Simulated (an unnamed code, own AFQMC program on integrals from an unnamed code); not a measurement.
# GeNH₄+ (triplet): quantum Monte Carlo beside coupled cluster, cc-pVDZ

How near does AFQMC come to the top of the ladder for GeNH₄+ (triplet)?

Computed with the unnamed code, Gaussian basis, and an in-house AFQMC program on its integrals; all values are calculated. Level: cc-pVDZ, frozen cores.

To be run: PBE (unrestricted); CCSD(T) on UHF; r2SCAN (unrestricted); PBE0 (unrestricted); B3LYP (unrestricted); CCSDT(Q) on UHF; wB97M-V (unrestricted); CCSD(T) on UHF; B2PLYP (unrestricted); CCSD(T) on UHF; PBE (unrestricted); r2SCAN (unrestricted); PBE0 (unrestricted); B3LYP (unrestricted); wB97M-V (unrestricted); B2PLYP (unrestricted); Phaseless AFQMC, CISD trial on UHF.

### 1 The geometry

The geometry is a PBE0/def2-TZVP stationary point (not a proven minimum) of the parent state, kept for this charge and spin. No spin-orbit coupling is included. The filled d shell of Ge may be among the frozen orbitals whatever the setting's name suggests; the logs give the count.

6 atoms, charge 1, spin multiplicity 3.

Atoms are counted from 1 here; the program's logs count them from 0.

Bond lengths: Ge1–N2 1.869 Å, Ge1–H3 1.542 Å, Ge1–H4 1.537 Å, Ge1–H5 1.537 Å, N2–H6 1.025 Å. Angles: N2–Ge1–H3 114.2°, N2–Ge1–H4 106.3°, N2–Ge1–H5 106.3°, H3–Ge1–H4 110.0°, H3–Ge1–H5 110.0°, H4–Ge1–H5 109.9°, Ge1–N2–H6 109.8°.

### 2 PBE (unrestricted)

File in.yaml:

```yaml
crystal:
  periodic: [false, false, false]
  atoms:
    - {symbol: Ge, position_ang: [0.000000, 0.013176, 0.296556]}
    - {symbol: N, position_ang: [0.000000, -0.127734, -1.567079]}
    - {symbol: H, position_ang: [0.000000, 1.462996, 0.821916]}
    - {symbol: H, position_ang: [1.257753, -0.722789, 0.783980]}
    - {symbol: H, position_ang: [-1.257753, -0.722789, 0.783980]}
    - {symbol: H, position_ang: [0.000000, 0.808032, -1.985333]}
basis:
  gaussian: {orbitals: cc-pVDZ}
total_charge: 1
magnetization: {spin_polarized: true, initial_magnetization: 2}
hamiltonian: {xc: {name: PBE}}
output: {orbitals: {seedname: orbitals}}
```

The run is started by

```console
$ dft run in.yaml --threads 1 --pin off --events-out ev --progress --plain --max-ram 5632MiB --backend cpu
```

Output:

```text
Functional definition: PBE
  name "PBE"
  cite "Perdew, Burke & Ernzerhof, Phys. Rev. Lett. 77, 3865 (1996) doi:10.1103/PhysRevLett.77.3865"
  parent pbe
  parameter kappa = 0.804
  parameter beta = 0.06672455060314922
  exchange = pbe_x(kappa = kappa, mu = beta*pi^2/3)
  correlation = pbe_c(beta = beta)
805 factors; their error is unknown
mean field evaluation 1: about -58015.9925 eV, gradient 7.7e1 eV
mean field evaluation 2: about -57766.6733 eV, gradient 1.3e2 eV
mean field evaluation 4: about -58044.8173 eV, gradient 2.5e1 eV
mean field evaluation 8: about -58049.6995 eV, gradient 9.8e-1 eV
mean field evaluation 16: about -58049.6950 eV, gradient 3.5e-4 eV
mean field evaluation 32: about -58047.4044 eV, gradient 1.8e0 eV
mean field -58049.69503244 eV, -2133.2869449458 hartree, gradient 1.7e-5 eV, S^2 2.009316; 4 other end points of the search recorded, 0 dependent functions left out
reference -58049.69506159 eV, -2133.2869460170 hartree; 22, 20 occupied and 39, 41 virtual orbitals, 805 factors
Total energy: -58049.69506159 eV, -2133.2869460170 hartree
```

Wall time 3.5 s (1 thread of AMD EPYC 7R13 (Zen 3), shared host); peak memory 1.6 GiB.

From the report: ⟨S²⟩ of the determinant 2.009 (pure triplet: 2.00).

### 3 CCSD(T) on UHF

Edit in.yaml of step 2 so:

```diff
@@ -13,3 +13,2 @@
 magnetization: {spin_polarized: true, initial_magnetization: 2}
-hamiltonian: {xc: {name: PBE}}
-output: {orbitals: {seedname: orbitals}}
+correlation: {method: ccsd_t, electrons: outside_noble_gas, hamiltonian_folder: ham}
```

The run is started by

```console
$ dft run in.yaml --threads 1 --pin off --events-out ev --progress --plain --max-ram 16896MiB --backend cuda --devices 0, --max-vram 18GiB
```

Output, shortened:

```text
Functional definition: HF
  name "HF"
  cite "Fock, Z. Phys. 61, 126 (1930) doi:10.1007/BF01340294"
  parent pbe
[...]
635 factors; integrals over basis functions are off by at most 1.2e-3 eV
[...]
mean field -58007.43518865 eV, -2131.7339243310 hartree, gradient 2.7e-6 eV, S^2 2.020181; 3 other end points of the search recorded, 0 dependent functions left out
determinant -58007.43518865 eV, -2131.7339243310 hartree, with singles and doubles -58013.93421078 eV, -2131.9727589891 hartree
determinant -58004.48191360 eV, -2131.6253934748 hartree, with singles and doubles -58011.41416619 eV, -2131.8801490585 hartree
15 core orbitals not correlated: weight in the atoms' cores, before any rotation towards them, 0.994 or more for the frozen orbitals, at most 0.005 for the correlated occupied ones
reference -58007.43518865 eV, -2131.7339243310 hartree; 7, 5 occupied and 39, 41 virtual orbitals, 635 factors
second order -5.31881791 eV of doubles, -0.00000000 eV of singles
cycle   1  -6.49908902 eV  change   -6.7e-5 eV  update   2.6e-3
[...]
cycle  10  -6.50185602 eV  change   -2.1e-6 eV  update   5.3e-6
perturbative correction -0.14078258 eV, -0.0051736642 hartree
Total energy: -58014.07782724 eV, -2131.9780367969 hartree
```

Wall time 6.5 s (1 × NVIDIA H100 80GB HBM3 with 1 thread of AMD EPYC 7R13 (Zen 3), shared host); peak host memory 1.6 GiB.

From the report: ⟨S²⟩ of the determinant 2.020 (pure triplet: 2.00); correlation -6.6426 eV; T1 0.027; largest double amplitude 0.03.

This run also writes the integrals to the folder ham.

### 4 r2SCAN (unrestricted)

Edit in.yaml of step 3 so:

```diff
@@ -13,2 +13,2 @@
 magnetization: {spin_polarized: true, initial_magnetization: 2}
-correlation: {method: ccsd_t, electrons: outside_noble_gas, hamiltonian_folder: ham}
+hamiltonian: {xc: {name: r2SCAN}}
```

The run is started by

```console
$ dft run in.yaml --threads 1 --pin off --events-out ev --progress --plain --max-ram 5632MiB --backend cpu
```

Output, shortened:

```text
Functional definition: r2SCAN
  name "r2SCAN"
  cite "Furness, Kaplan, Ning, Perdew & Sun, J. Phys. Chem. Lett. 11, 8208 (2020) doi:10.1021/acs.jpclett.0c02405"
  cite "Furness, Kaplan, Ning, Perdew & Sun, J. Phys. Chem. Lett. 11, 9248 (2020) doi:10.1021/acs.jpclett.0c03077"
  parent r2scan
[...]
805 factors; their error is unknown
[...]
mean field -58059.18692606 eV, -2133.6357656024 hartree, gradient 6.0e-5 eV, S^2 2.017590; 4 other end points of the search recorded, 0 dependent functions left out
reference -58059.18693586 eV, -2133.6357659625 hartree; 22, 20 occupied and 39, 41 virtual orbitals, 805 factors
Total energy: -58059.18693586 eV, -2133.6357659625 hartree
```

Wall time 8.5 s (1 thread of AMD EPYC 7R13 (Zen 3), shared host); peak memory 1.6 GiB.

From the report: ⟨S²⟩ of the determinant 2.018 (pure triplet: 2.00).

### 5 PBE0 (unrestricted)

Edit in.yaml of step 4 so:

```diff
@@ -13,2 +13,3 @@
 magnetization: {spin_polarized: true, initial_magnetization: 2}
-hamiltonian: {xc: {name: r2SCAN}}
+hamiltonian: {xc: {name: PBE0}}
+output: {orbitals: {seedname: orbitals}}
```

Same command.

Output:

```text
Functional definition: PBE0
  name "PBE0"
  cite "Adamo & Barone, J. Chem. Phys. 110, 6158 (1999) doi:10.1063/1.478522"
  cite "Perdew, Burke & Ernzerhof, Phys. Rev. Lett. 77, 3865 (1996) doi:10.1103/PhysRevLett.77.3865"
  parent pbe
  parameter a = 0.25
  parameter kappa = 0.804
  parameter beta = 0.06672455060314922
  exchange = (1 - a)*pbe_x(kappa = kappa, mu = beta*pi^2/3) + a*exact_x
  correlation = pbe_c(beta = beta)
635 factors; integrals over basis functions are off by at most 1.2e-3 eV
mean field evaluation 1: about -58025.1718 eV, gradient 6.7e1 eV
mean field evaluation 2: about -57904.5795 eV, gradient 1.1e2 eV
mean field evaluation 4: about -58048.6014 eV, gradient 1.9e1 eV
mean field evaluation 8: about -58051.2638 eV, gradient 9.4e-1 eV
mean field evaluation 16: about -58051.3307 eV, gradient 5.0e-3 eV
mean field -58051.33074976 eV, -2133.3470564483 hartree, gradient 5.5e-5 eV, S^2 2.013571; 0 other end points of the search recorded, 0 dependent functions left out
reference -58051.33077182 eV, -2133.3470572591 hartree; 22, 20 occupied and 39, 41 virtual orbitals, 635 factors
Total energy: -58051.33077182 eV, -2133.3470572591 hartree
```

Run time: 2.1 s. Hardware: 1 thread of AMD EPYC 7R13 (Zen 3), shared host; peak memory 1.6 GiB.

From the report: ⟨S²⟩ of the determinant 2.014 (pure triplet: 2.00).

### 6 B3LYP (unrestricted)

Edit in.yaml of step 5 so:

```diff
@@ -13,3 +13,2 @@
 magnetization: {spin_polarized: true, initial_magnetization: 2}
-hamiltonian: {xc: {name: PBE0}}
-output: {orbitals: {seedname: orbitals}}
+hamiltonian: {xc: {name: B3LYP}}
```

Same command.

Output, shortened:

```text
Functional definition: B3LYP
  name "B3LYP"
  cite "Stephens, Devlin, Chabalowski & Frisch, J. Phys. Chem. 98, 11623 (1994) doi:10.1021/j100096a001"
  cite "Becke, Phys. Rev. A 38, 3098 (1988) doi:10.1103/PhysRevA.38.3098"
  cite "Lee, Yang & Parr, Phys. Rev. B 37, 785 (1988) doi:10.1103/PhysRevB.37.785"
  cite "Vosko, Wilk & Nusair, Can. J. Phys. 58, 1200 (1980) doi:10.1139/p80-159"
[...]
635 factors; integrals over basis functions are off by at most 1.2e-3 eV
[...]
mean field -58061.57052022 eV, -2133.7233610722 hartree, gradient 5.8e-5 eV, S^2 2.012954; 0 other end points of the search recorded, 0 dependent functions left out
reference -58061.57071891 eV, -2133.7233683737 hartree; 22, 20 occupied and 39, 41 virtual orbitals, 635 factors
Total energy: -58061.57071891 eV, -2133.7233683737 hartree
```

It took 2 s on 1 thread of AMD EPYC 7R13 (Zen 3), shared host; peak memory 1.6 GiB.

From the report: ⟨S²⟩ of the determinant 2.013 (pure triplet: 2.00).

### 7 CCSDT(Q) on UHF

Edit in.yaml of step 6 so:

```diff
@@ -13,2 +13,2 @@
 magnetization: {spin_polarized: true, initial_magnetization: 2}
-hamiltonian: {xc: {name: B3LYP}}
+correlation: {method: ccsdt_q, electrons: outside_noble_gas}
```

The run is started by

```console
$ dft run in.yaml --threads 1 --pin off --events-out ev --progress --plain --max-ram 16896MiB --backend cuda --devices 0, --max-vram 18GiB
```

Output, shortened:

```text
Functional definition: HF
  name "HF"
  cite "Fock, Z. Phys. 61, 126 (1930) doi:10.1007/BF01340294"
  parent pbe
[...]
1202 factors; integrals over basis functions are off by at most 2.4e-7 eV
[...]
mean field -58007.43538280 eV, -2131.7339314661 hartree, gradient 1.4e-6 eV, S^2 2.020181; 3 other end points of the search recorded, 0 dependent functions left out
determinant -58007.43538280 eV, -2131.7339314661 hartree, with singles and doubles -58013.93440146 eV, -2131.9727659967 hartree
determinant -58004.48211578 eV, -2131.6254009049 hartree, with singles and doubles -58011.41436331 eV, -2131.8801563026 hartree
15 core orbitals not correlated: weight in the atoms' cores, before any rotation towards them, 0.994 or more for the frozen orbitals, at most 0.005 for the correlated occupied ones
reference -58007.43538280 eV, -2131.7339314661 hartree; 7, 5 occupied and 39, 41 virtual orbitals, 1202 factors
second order -5.31885369 eV of doubles, -0.00000000 eV of singles
cycle   1  -6.13198809 eV  change   -8.1e-1 eV  update   7.6e-2
[...]
cycle  21  -6.67716533 eV  change   -1.3e-7 eV  update   9.0e-7
perturbative correction -0.00772742 eV, -0.0002839775 hartree
Total energy: -58014.12027555 eV, -2131.9795967435 hartree
```

Wall time 13 s (1 × NVIDIA H100 80GB HBM3 with 1 thread of AMD EPYC 7R13 (Zen 3), shared host); peak host memory 1.6 GiB.

From the report: ⟨S²⟩ of the determinant 2.020 (pure triplet: 2.00); correlation -6.6849 eV; T1 0.030; largest double amplitude 0.04.

### 8 wB97M-V (unrestricted)

Edit in.yaml of step 7 so:

```diff
@@ -13,2 +13,3 @@
 magnetization: {spin_polarized: true, initial_magnetization: 2}
-correlation: {method: ccsdt_q, electrons: outside_noble_gas}
+hamiltonian: {xc: {name: wB97M-V}}
+output: {orbitals: {seedname: orbitals}}
```

The run is started by

```console
$ dft run in.yaml --threads 1 --pin off --events-out ev --progress --plain --max-ram 5632MiB --backend cpu
```

Output, shortened:

```text
Functional definition: wB97M-V
  name "wB97M-V"
  cite "Mardirossian & Head-Gordon, J. Chem. Phys. 144, 214110 (2016) doi:10.1063/1.4952647"
  cite "Becke, J. Chem. Phys. 107, 8554 (1997) doi:10.1063/1.475007"
  cite "Vydrov & Van Voorhis, J. Chem. Phys. 133, 244103 (2010) doi:10.1063/1.3521275"
  # Of w^i u^j: cxij and so on, Table III.
[...]
  gx(w, u) = 1 - cx + cx01*u + cx10*w
  gss(w, u) = css00 + css04*u^4 + css10*w + css20*w^2 + css43*w^4*u^3
  gos(w, u) = cos00 + cos10*w + (cos20 + cos21*u)*w^2 + (cos60 + cos61*u)*w^6
[...]
      + integral(e_c_pw_mod_opposite_spin*gos(b97_w_opposite, b97_u_opposite)) + vv10(b, c)
635 factors; integrals over basis functions are off by at most 1.2e-3 eV
192 factors; integrals over basis functions are off by at most 4.0e-6 eV
[...]
mean field -58056.04454312 eV, -2133.5202851592 hartree, gradient 5.2e-5 eV, S^2 2.011711; 0 other end points of the search recorded, 0 dependent functions left out
reference -58056.04457822 eV, -2133.5202864492 hartree; 22, 20 occupied and 39, 41 virtual orbitals, 635 factors
Total energy: -58056.04457822 eV, -2133.5202864492 hartree
```

Wall time 8 s (1 thread of AMD EPYC 7R13 (Zen 3), shared host); peak memory 1.6 GiB.

From the report: ⟨S²⟩ of the determinant 2.012 (pure triplet: 2.00).

### 9 CCSD(T) on UHF

Edit in.yaml of step 8 so:

```diff
@@ -10,6 +10,5 @@
 basis:
-  gaussian: {orbitals: cc-pVDZ}
+  gaussian: {orbitals: def2-TZVPP}
 total_charge: 1
 magnetization: {spin_polarized: true, initial_magnetization: 2}
-hamiltonian: {xc: {name: wB97M-V}}
-output: {orbitals: {seedname: orbitals}}
+correlation: {method: ccsd_t, electrons: outside_noble_gas}
```

The run is started by

```console
$ dft run in.yaml --threads 1 --pin off --events-out ev --progress --plain --max-ram 16896MiB --backend cuda --devices 0, --max-vram 18GiB
```

Output, shortened:

```text
Functional definition: HF
  name "HF"
  cite "Fock, Z. Phys. 61, 126 (1930) doi:10.1007/BF01340294"
  parent pbe
[...]
816 factors; integrals over basis functions are off by at most 7.9e-4 eV
[...]
mean field -58008.92985154 eV, -2131.7888521793 hartree, gradient 2.5e-6 eV, S^2 2.020995; 3 other end points of the search recorded, 0 dependent functions left out
determinant -58008.92985154 eV, -2131.7888521793 hartree, with singles and doubles -58016.88891814 eV, -2132.0813424820 hartree
determinant -58006.03342634 eV, -2131.6824105165 hartree, with singles and doubles -58014.51229031 eV, -2131.9940030202 hartree
15 core orbitals not correlated: weight in the atoms' cores, before any rotation towards them, 0.993 or more for the frozen orbitals, at most 0.005 for the correlated occupied ones
reference -58008.92985154 eV, -2131.7888521793 hartree; 7, 5 occupied and 113, 115 virtual orbitals, 816 factors
second order -6.69558862 eV of doubles, -0.00000000 eV of singles
cycle   1  -7.80596069 eV  change   -6.9e-1 eV  update   2.2e-2
[...]
cycle  12  -7.83875044 eV  change   -3.6e-6 eV  update   1.3e-5
perturbative correction -0.22592064 eV, -0.0083024304 hartree
Total energy: -58016.99452263 eV, -2132.0852233753 hartree
```

Wall time 9.5 s (1 × NVIDIA H100 80GB HBM3 with 1 thread of AMD EPYC 7R13 (Zen 3), shared host); peak host memory 1.6 GiB.

From the report: ⟨S²⟩ of the determinant 2.021 (pure triplet: 2.00); correlation -8.0647 eV; T1 0.029; largest double amplitude 0.03.

### 10 B2PLYP (unrestricted)

Edit in.yaml of step 9 so:

```diff
@@ -10,5 +10,6 @@
 basis:
-  gaussian: {orbitals: def2-TZVPP}
+  gaussian: {orbitals: cc-pVDZ}
 total_charge: 1
 magnetization: {spin_polarized: true, initial_magnetization: 2}
-correlation: {method: ccsd_t, electrons: outside_noble_gas}
+hamiltonian: {xc: {name: B2PLYP}}
+correlation: {electrons: outside_noble_gas}
```

The run is started by

```console
$ dft run in.yaml --threads 1 --pin off --events-out ev --progress --plain --max-ram 5632MiB --backend cpu
```

Output, shortened:

```text
Functional definition: B2PLYP
  name "B2PLYP"
  cite "Grimme, J. Chem. Phys. 124, 034108 (2006) doi:10.1063/1.2148954"
  cite "Becke, Phys. Rev. A 38, 3098 (1988) doi:10.1103/PhysRevA.38.3098"
  cite "Lee, Yang & Parr, Phys. Rev. B 37, 785 (1988) doi:10.1103/PhysRevB.37.785"
[...]
635 factors; integrals over basis functions are off by at most 1.2e-3 eV
[...]
mean field -58045.35144222 eV, -2133.1273209492 hartree, gradient 9.8e-6 eV, S^2 2.016038; 2 other end points of the search recorded, 0 dependent functions left out
15 core orbitals not correlated: weight in the atoms' cores, before any rotation towards them, 0.993 or more for the frozen orbitals, at most 0.006 for the correlated occupied ones
reference -58045.35157015 eV, -2133.1273256504 hartree; 7, 5 occupied and 39, 41 virtual orbitals, 635 factors
second order -6.80595463 eV of doubles, -0.00000000 eV of singles
Total energy: -58047.18917789 eV, -2133.1948564896 hartree
```

Run time: 4.5 s. Hardware: 1 thread of AMD EPYC 7R13 (Zen 3), shared host; peak memory 1.6 GiB.

From the report: ⟨S²⟩ of the determinant 2.016 (pure triplet: 2.00).

### 11 CCSD(T) on UHF

Edit in.yaml of step 10 so:

```diff
@@ -10,6 +10,5 @@
 basis:
-  gaussian: {orbitals: cc-pVDZ}
+  gaussian: {orbitals: "def2-QZVPP.json"}
 total_charge: 1
 magnetization: {spin_polarized: true, initial_magnetization: 2}
-hamiltonian: {xc: {name: B2PLYP}}
-correlation: {electrons: outside_noble_gas}
+correlation: {method: ccsd_t, electrons: outside_noble_gas}
```

The run is started by

```console
$ dft run in.yaml --threads 1 --pin off --events-out ev --progress --plain --max-ram 16896MiB --backend cuda --devices 0, --max-vram 18GiB
```

Output, shortened:

```text
Functional definition: HF
  name "HF"
  cite "Fock, Z. Phys. 61, 126 (1930) doi:10.1007/BF01340294"
  parent pbe
[...]
1658 factors; integrals over basis functions are off by at most 9.6e-4 eV
[...]
mean field -58010.17149411 eV, -2131.8344817021 hartree, gradient 8.6e-6 eV, S^2 2.020945; 3 other end points of the search recorded, 0 dependent functions left out
determinant -58010.17149411 eV, -2131.8344817021 hartree, with singles and doubles -58018.64197629 eV, -2132.1457661806 hartree
determinant -58007.27774994 eV, -2131.7281385653 hartree, with singles and doubles -58016.30821067 eV, -2132.0600018758 hartree
15 core orbitals not correlated: weight in the atoms' cores, before any rotation towards them, 0.993 or more for the frozen orbitals, at most 0.006 for the correlated occupied ones
reference -58010.17149411 eV, -2131.8344817021 hartree; 7, 5 occupied and 244, 246 virtual orbitals, 1658 factors
second order -7.18906537 eV of doubles, -0.00000000 eV of singles
cycle   1  -8.20427457 eV  change   -8.6e-1 eV  update   2.4e-2
[...]
cycle  12  -8.24560192 eV  change   -5.1e-7 eV  update   1.5e-5
perturbative correction -0.25339008 eV, -0.0093119138 hartree
Total energy: -58018.67048612 eV, -2132.1468138976 hartree
```

Run time: 26 s. Hardware: 1 × NVIDIA H100 80GB HBM3 with 1 thread of AMD EPYC 7R13 (Zen 3), shared host; peak host memory 1.6 GiB.

From the report: ⟨S²⟩ of the determinant 2.021 (pure triplet: 2.00); correlation -8.4990 eV; T1 0.029; largest double amplitude 0.02.

### 12 PBE (unrestricted)

Edit in.yaml of step 11 so:

```diff
@@ -10,5 +10,6 @@
 basis:
-  gaussian: {orbitals: "def2-QZVPP.json"}
+  gaussian: {orbitals: def2-TZVP}
 total_charge: 1
 magnetization: {spin_polarized: true, initial_magnetization: 2}
-correlation: {method: ccsd_t, electrons: outside_noble_gas}
+hamiltonian: {xc: {name: PBE}}
+output: {orbitals: {seedname: orbitals}}
```

The run is started by

```console
$ dft run in.yaml --threads 1 --pin off --events-out ev --progress --plain --max-ram 5632MiB --backend cpu
```

Output:

```text
Functional definition: PBE
  name "PBE"
  cite "Perdew, Burke & Ernzerhof, Phys. Rev. Lett. 77, 3865 (1996) doi:10.1103/PhysRevLett.77.3865"
  parent pbe
  parameter kappa = 0.804
  parameter beta = 0.06672455060314922
  exchange = pbe_x(kappa = kappa, mu = beta*pi^2/3)
  correlation = pbe_c(beta = beta)
689 factors; their error is unknown
mean field evaluation 1: about -58013.2493 eV, gradient 8.7e1 eV
mean field evaluation 2: about -57749.8813 eV, gradient 1.3e2 eV
mean field evaluation 4: about -58049.9528 eV, gradient 1.4e1 eV
mean field evaluation 8: about -58051.1546 eV, gradient 7.7e-1 eV
mean field evaluation 16: about -58051.1415 eV, gradient 9.4e-4 eV
mean field evaluation 32: about -58048.9804 eV, gradient 1.4e0 eV
mean field -58051.14153700 eV, -2133.3401030079 hartree, gradient 1.8e-5 eV, S^2 2.009758; 4 other end points of the search recorded, 0 dependent functions left out
reference -58051.14156914 eV, -2133.3401041890 hartree; 22, 20 occupied and 81, 83 virtual orbitals, 689 factors
Total energy: -58051.14156914 eV, -2133.3401041890 hartree
```

Wall time 5.5 s (1 thread of AMD EPYC 7R13 (Zen 3), shared host); peak memory 1.6 GiB.

From the report: ⟨S²⟩ of the determinant 2.010 (pure triplet: 2.00).

### 13 r2SCAN (unrestricted)

Edit in.yaml of step 12 so:

```diff
@@ -13,3 +13,2 @@
 magnetization: {spin_polarized: true, initial_magnetization: 2}
-hamiltonian: {xc: {name: PBE}}
-output: {orbitals: {seedname: orbitals}}
+hamiltonian: {xc: {name: r2SCAN}}
```

The command is unchanged.

Output, shortened:

```text
Functional definition: r2SCAN
  name "r2SCAN"
  cite "Furness, Kaplan, Ning, Perdew & Sun, J. Phys. Chem. Lett. 11, 8208 (2020) doi:10.1021/acs.jpclett.0c02405"
  cite "Furness, Kaplan, Ning, Perdew & Sun, J. Phys. Chem. Lett. 11, 9248 (2020) doi:10.1021/acs.jpclett.0c03077"
  parent r2scan
[...]
689 factors; their error is unknown
[...]
mean field -58060.65978054 eV, -2133.6898920060 hartree, gradient 3.1e-5 eV, S^2 2.018143; 4 other end points of the search recorded, 0 dependent functions left out
reference -58060.65979120 eV, -2133.6898923979 hartree; 22, 20 occupied and 81, 83 virtual orbitals, 689 factors
Total energy: -58060.65979120 eV, -2133.6898923979 hartree
```

It took 13 s on 1 thread of AMD EPYC 7R13 (Zen 3), shared host; peak memory 1.6 GiB.

From the report: ⟨S²⟩ of the determinant 2.018 (pure triplet: 2.00).

(Continued in part 2 of 2.)
